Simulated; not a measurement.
# LiPb: stress in a strained cell

LiPb is deformed so: equal xx and yy strain of +1 %. What stress and forces result, by LAPW, PAW and all-electron datasets made for the crystal?

Program: an electronic-structure code. Level of theory: DFT LDA, scalar-relativistic. These are calculated values, not measurements.

**1. The system as given**

Symmetry: Pm-3m, No. 221, cubic system. Conventional cell: a = 3.522 Å, b = 3.522 Å, c = 3.522 Å, α = 90.00°, β = 90.00°, γ = 90.00°. Li (site symmetry m-3m) is surrounded by 8 Pb at 3.05 Å. Pb (site symmetry m-3m) has 8 Li at 3.05 Å as nearest neighbours.

As a file:

```cif
data_structure
_symmetry_space_group_name_H-M 'Pm-3m'
_symmetry_Int_Tables_number 221
_cell_length_a 3.5220
_cell_length_b 3.5220
_cell_length_c 3.5220
_cell_angle_alpha 90.000
_cell_angle_beta 90.000
_cell_angle_gamma 90.000
_cell_volume 43.69
loop_
_atom_site_label
_atom_site_type_symbol
_atom_site_symmetry_multiplicity
_atom_site_Wyckoff_symbol
_atom_site_fract_x
_atom_site_fract_y
_atom_site_fract_z
_atom_site_occupancy
Li1 Li 1 b 0.50000 0.50000 0.50000 1
Pb1 Pb 1 a 0.00000 0.00000 0.00000 1
```

The file gives the conventional cell by its symmetry; the runs use the cell typed in the input.

Atoms are numbered in the order of the input: Li1, Pb2.

**2. The deformed structure**

Space group Pm-3m before, P4/mmm after.

**3. Full-potential LAPW**

Contents of input.yaml:

```yaml
crystal:
  lattice:
    - [3.55722, 0.0, 0.0]
    - [0.0, 3.55722, 0.0]
    - [0.0, 0.0, 3.522]
  atoms:
    - { symbol: Li, position: [0.5, 0.5, 0.5] }
    - { symbol: Pb, position: [0.0, 0.0, 0.0] }
kpoints:
  mp_grid: { grid: [10, 10, 10] }
  band_path:
    path:
      - [0.0, 0.0, 0.0]
      - [0.0, 0.5, 0.0]
      - [0.5, 0.5, 0.0]
      - [0.0, 0.0, 0.0]
      - [0.0, 0.0, 0.5]
      - [0.0, 0.5, 0.5]
      - [0.5, 0.5, 0.5]
      - [0.0, 0.0, 0.5]
      - [0.0, 0.5, 0.0]
    npoints: 5
scf:
  occupations: { method: fermi_dirac, width: 0.03 }
hamiltonian:
  xc: lda
  pseudopotentials: { kind: all_electron, lapw: { basis_error: 0.0005 } }
output:
  forces: true
  stress: true
  eigenvalues: true
```

On the command line:

```
> dft run input.yaml --threads 1 --pin off --max-ram 3072MiB --backend cpu --events-out ev --progress --plain --runs-dir out
```

What it wrote, cut to the lines that bear on the results:

```text
LAPW: plane waves up to 6.569 Å⁻¹, error target 5.0e-4 eV per atom; small_component_spin mean_spin; Li in spheres of 1.310 Å, 3 of its electrons in bands, Dirac shells []; Pb in spheres of 1.761 Å, 36 of its electrons in bands, Dirac shells []
[...]
Pseudopotentials: kind: all_electron
Pseudopotential: Li, LAPW, valence charge 3, Koelling and Harmon's equation, gaussian nucleus
Pseudopotential: Pb, LAPW, valence charge 36, Koelling and Harmon's equation, gaussian nucleus
Functional definition: SPW92
[...]
Crystal: 2 atoms, lattice volume = 44.567 Å³
Basis set: ecut = 164.42215449565813 eV, 203 PW (Γ), exchange–correlation at level 2
Bands: 24, of which v1, the nominal top of the filled ones, is band 20 counted from 1 (19 counted from 0)
Symmetry: 16 space group operations
Space group: P4/mmm (ITA 123), of the structure as read, at distance tolerance 3.5e-5 Å
k-points: 126 of 1000
[...]
SCF iter   1: F=—  HF=-567965.102971 eV  |F-HF|=—  |Δ(HF+E_count)|=         —  Δρ=3.11e-3  dr2=2.91e-3  ethr=7.49e-6  ⟨swp⟩=3.9  Hψ=20834  notcnv=0
[...]
SCF iter   8: F=-567965.049582 eV  HF=-567965.049582 eV  |F-HF|=3.03e-9  |Δ(HF+E_count)|=   1.66e-8  Δρ=7.62e-6  dr2=3.81e-8  ethr=2.89e-9  ⟨swp⟩=2.0  Hψ=8766  notcnv=0
[...]
NSCF: frozen V_eff on 41 k-points
SCF converged after 8 iterations
Free energy (F): -567965.049582 eV
[...]
E sigma→0 (E₀):  -567965.048730 eV
Entropy (-TS):   -0.001704 eV (-0.852 meV/atom)
Fermi energy:    10.960204 eV
[...]
--- Forces (eV/Å), atoms counted from 1 ---
  atom   1  Li    -0.00000000    -0.00000000     0.00000000
  atom   2  Pb    -0.00000000    -0.00000000     0.00000000
[...]
--- Stress (GPa, compression-positive) ---
       -2.572057       0.000000       0.000000
        0.000000      -2.572057       0.000000
        0.000000       0.000000      -2.717755
  P = ⅓ Tr σ = -2.6206 GPa (-26.206 kbar)
--- Band table (eV; the first three rows and the last of 126) ---
  k-point 0: bands = ["-128.4353", "-117.5756", "-117.5739", "-117.5739", "-117.5739", "-117.5728", "-117.5725", "-117.5725", "-70.1247", "-70.1236", "-70.1236", "-34.7022", "-5.7858", "-5.7733", "-5.5382", "-5.5354", "-5.5354", "0.5135", "13.1701", "13.1701", "13.3900", "16.4040", [...]
[...]
```

It took 23 s on 1 thread of Arm Neoverse V2, shared host; peak memory 0.42 GiB.

Result: pressure -2.62 GPa; no gap.

**4. PAW with frozen cores**

Contents of input.yaml:

```yaml
crystal:
  lattice:
    - [3.55722, 0.0, 0.0]
    - [0.0, 3.55722, 0.0]
    - [0.0, 0.0, 3.522]
  atoms:
    - { symbol: Li, position: [0.5, 0.5, 0.5] }
    - { symbol: Pb, position: [0.0, 0.0, 0.0] }
kpoints:
  mp_grid: { grid: [10, 10, 10] }
scf:
  occupations: { method: fermi_dirac, width: 0.03 }
hamiltonian:
  xc: lda
  pseudopotentials: { kind: paw }
output:
  forces: true
  stress: true
  eigenvalues: true
  efg: { contact_densities: true }
```

On the command line:

```
> dft run input.yaml --threads 1 --pin off --max-ram 3072MiB --backend cpu --events-out ev --progress --plain --runs-dir out
```

What it wrote, cut to the lines that bear on the results:

```text
Pb: output.efg is read without spin–orbit coupling, which moves field gradients at and beside such atoms by some per cent and up to a factor of two; PAW files take it under magnetization.noncollinear and magnetization.spin_orbit
[...]
Pseudopotentials: kind: paw
Pseudopotential: Li, paw, valence charge 3, recommended cutoff 420 eV (normal)
Pseudopotential: Pb, paw, valence charge 14, recommended cutoff 420 eV (normal)
Functional definition: SPW92
[...]
Crystal: 2 atoms, lattice volume = 44.567 Å³
Basis set: ecut = 420 eV, 879 PW (Γ)
Bands: 13, of which v1, the nominal top of the filled ones, is band 9 counted from 1 (8 counted from 0)
Symmetry: 16 space group operations
Space group: P4/mmm (ITA 123), of the structure as read, at distance tolerance 3.5e-5 Å
k-points: 126 of 1000
[...]
--- Forces (eV/Å), atoms counted from 1 ---
  atom   1  Li     0.00000000    -0.00000000     0.00000000
  atom   2  Pb    -0.00000000     0.00000000     0.00000000
[...]
--- Stress (GPa, compression-positive) ---
       -2.580443       0.000000       0.000000
        0.000000      -2.580443       0.000000
        0.000000       0.000000      -2.727588
  P = ⅓ Tr σ = -2.6295 GPa (-26.295 kbar)
--- PAW observables at the nuclei: V_zz in 10²¹ V/m², potentials from the cell's mean, atoms counted from 1 ---
  atom   1  Li V_zz =    -0.002722   η = 0.0000   by run symmetry: allowed
            electrostatic potential = -170.002600 V   contact ρ = 91.342342 e/Å³
  atom   2  Pb V_zz =    +0.673199   η = 0.0000   by run symmetry: allowed
            electrostatic potential = -17477.812621 V   contact ρ = 16468944.626960 e/Å³
--- Band table (eV; the first three rows and the last of 126) ---
  k-point 0: bands = ["-37.8216", "-8.9371", "-8.9245", "-8.6897", "-8.6870", "-8.6870", "-2.6365", "10.0200", "10.0200", "10.2398", "13.2477", "14.3366", "14.4797"]
[...]
```

Wall time 5.1 s (1 thread of Arm Neoverse V2, shared host); peak memory 0.39 GiB.

This run gives: pressure -2.63 GPa; no gap; Vzz Li1 0 (by symmetry or below 0.004), Pb2 0.67 (η = 0.00) (10²¹ V/m²).

**5. Datasets made for this crystal**

Changes to input.yaml since step 4:

```diff
@@ -14,3 +14,3 @@
   xc: lda
-  pseudopotentials: { kind: paw }
+  pseudopotentials: { kind: all_electron, datasets: crystal }
 output:
```

On the command line:

```
> dft run input.yaml --threads 1 --pin off --max-ram 3072MiB --backend cpu --events-out ev --progress --plain --runs-dir out
```

What it wrote, cut to the lines that bear on the results:

```text
[...]
band count auto-derived: 14 (N_el = 15.0; filled up to band 8; 12 by the electrons, moments and atoms)
Pb: output.efg is read without spin–orbit coupling, which moves field gradients at and beside such atoms by some per cent and up to a factor of two; PAW files take it under magnetization.noncollinear and magnetization.spin_orbit
[...]
Pseudopotentials: kind: all_electron
Pseudopotential: Li, paw, valence charge 1, recommended cutoff 260 eV (normal), Koelling and Harmon's equation, gaussian nucleus
Pseudopotential: Pb, paw, valence charge 14, recommended cutoff 260 eV (normal), Koelling and Harmon's equation, gaussian nucleus
Functional definition: SPW92
[...]
Crystal: 2 atoms, lattice volume = 44.567 Å³
Basis set: ecut = 260 eV, 437 PW (Γ)
Bands: 14, of which v1, the nominal top of the filled ones, is band 8 counted from 1 (7 counted from 0)
Symmetry: 16 space group operations
[...]
--- Forces (eV/Å), atoms counted from 1 ---
  atom   1  Li     0.00000000     0.00000000     0.00000000
  atom   2  Pb    -0.00000000    -0.00000000     0.00000000
[...]
--- Stress (GPa, compression-positive) ---
       -2.572132       0.000000       0.000000
        0.000000      -2.572132       0.000000
        0.000000       0.000000      -2.717808
  P = ⅓ Tr σ = -2.6207 GPa (-26.207 kbar)
--- PAW observables at the nuclei: V_zz in 10²¹ V/m², potentials from the cell's mean, atoms counted from 1 ---
  atom   1  Li V_zz =    -0.001874   η = 0.0000   by run symmetry: allowed
            electrostatic potential = -169.653228 V   contact ρ = 91.348651 e/Å³
  atom   2  Pb V_zz =    +0.669502   η = 0.0000   by run symmetry: allowed
            electrostatic potential = -17471.084385 V   contact ρ = 16457163.587400 e/Å³
--- Band table (eV; the first three rows and the last of 126) ---
  k-point 0: bands = ["-5.7858", "-5.7734", "-5.5381", "-5.5353", "-5.5353", "0.5135", "13.1701", "13.1701", "13.3900", "16.4040", "17.4866", "17.6298"]
[...]
```

It took 11 s on 1 thread of Arm Neoverse V2, shared host; peak memory 0.46 GiB.

In short: pressure -2.62 GPa; no gap; Vzz Li1 0 (by symmetry or below 0.004), Pb2 0.67 (η = 0.00) (10²¹ V/m²).

**6. Stress and forces compared**

Stress (GPa, compression positive):

```csv
method,xx,yy,zz,yz,xz,xy
LAPW,-2.57,-2.57,-2.72,0.00,0.00,0.00
PAW,-2.58,-2.58,-2.73,0.00,0.00,0.00
crystal datasets,-2.57,-2.57,-2.72,0.00,0.00,0.00
```

```
          method  pressure (GPa)  Vzz Pb2 (10²¹ V/m²)  SCF cycles, all passes
            LAPW           -2.62                    –                       8
             PAW           -2.63                 0.67                       6
crystal datasets           -2.62                 0.67                       8
```

**7. What came out**

| quantity | value |
| --- | --- |
| pressure | LAPW -2.62, PAW -2.63, crystal datasets -2.62 GPa |
| largest shear or deviatoric stress (LAPW) | 0.10 GPa |

In words: The largest part of the stress beyond the pressure is 0.10 GPa in size, in the zz component; the atoms are carried along and not relaxed. No run of the undeformed cell stands beside it, so the pressure holds what the given cell had before the change. PAW: stress within 0.01 GPa of LAPW. Crystal datasets: stress within 0.01 GPa of LAPW. Spin-orbit coupling is left out, though the cell holds Pb; in elements this heavy it can shift bands and gaps by tenths of an eV.
